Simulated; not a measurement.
The system is CrAs2.

```
As Cr
1.0
     4.42316   -1.59983    0.00000
     4.42316    1.59983    0.00000
    -3.71225    0.00000    6.40797
As Cr
4 2
Cartesian
  1.1863 0.0000 0.2282
  3.9478 0.0000 6.1798
  3.7974 0.0000 2.5427
  1.3367 0.0000 3.8653
  6.3728 0.0000 1.9123
  -1.2388 0.0000 4.4956
```

The cell comes from a database or a generator and needn't be the stable form of this composition.

- Program: an electronic-structure code
- Task: relaxation of cell and atoms
- Functional: r2SCAN
- Potentials or basis: built-in PAW
- Cutoff: 500 eV (not typed: the program's choice for these potentials)
- k mesh: 9 × 9 × 4
- Occupations: fermi-dirac, width 0.05 eV
- Spin: collinear spin, ferromagnetic start
- Starting moments: [0.0, 0.0, 0.0, 0.0, 3.0, 3.0] μB

At the start: volume 15.11 Å³/atom.

Problem. How do energy, volume and symmetry change on relaxing?

Solution. It ends after 6 steps and the volume is 15.72 Å³/atom (+4.0 %); space group C2/m (No. 12, to 0.05 Å); moment 2.36 μB per cell.

Step by step:
```csv
step,energy change (eV),largest force (eV/Å),volume (Å³)
1,0.0000,0.3635,90.69
2,-0.1288,0.2326,93.98
3,-0.1345,0.0802,94.18
4,-0.1356,0.0233,94.35
5,-0.1357,0.0011,94.34
6,-0.1371,0.0011,94.34
```

Final structure:
```xyz
6
Lattice="4.4273 -1.6815 -0.0152 4.4273 1.6815 -0.0152 -3.7378 0.0000 6.3491" Properties=species:S:1:pos:R:3 pbc="T T T"
As    1.1879    0.0000    0.2440
As    3.9290    0.0000    6.0747
As    3.7867    0.0000    2.5115
As    1.3302    0.0000    3.8072
Cr    6.3519    0.0000    1.8873
Cr   -1.2350    0.0000    4.4314
```

Caveat: the magnetic or orbital state may not be the lowest; the plane-wave basis is chosen anew once the cell has moved, so the energies of steps on either side of that aren't comparable; only a ferromagnetic start was run, and an antiferromagnetic order may lie lower in energy; the PAW data sets come from PBE, with cores solved anew for the run's functional, which leaves a small shift of forces and pressure.

A run of the r2SCAN cell relaxation behind this (6 atoms in its input) took 18 min of wall time on 2 threads of AMD EPYC 7R43 (Zen 3), with a peak memory of 1.4 GiB. Command: `dft run input.yaml --threads 2 --pin off --max-ram 5632MiB --backend cpu --events-out ev --progress --plain --runs-dir out`. The host was shared, and the program was a development build.
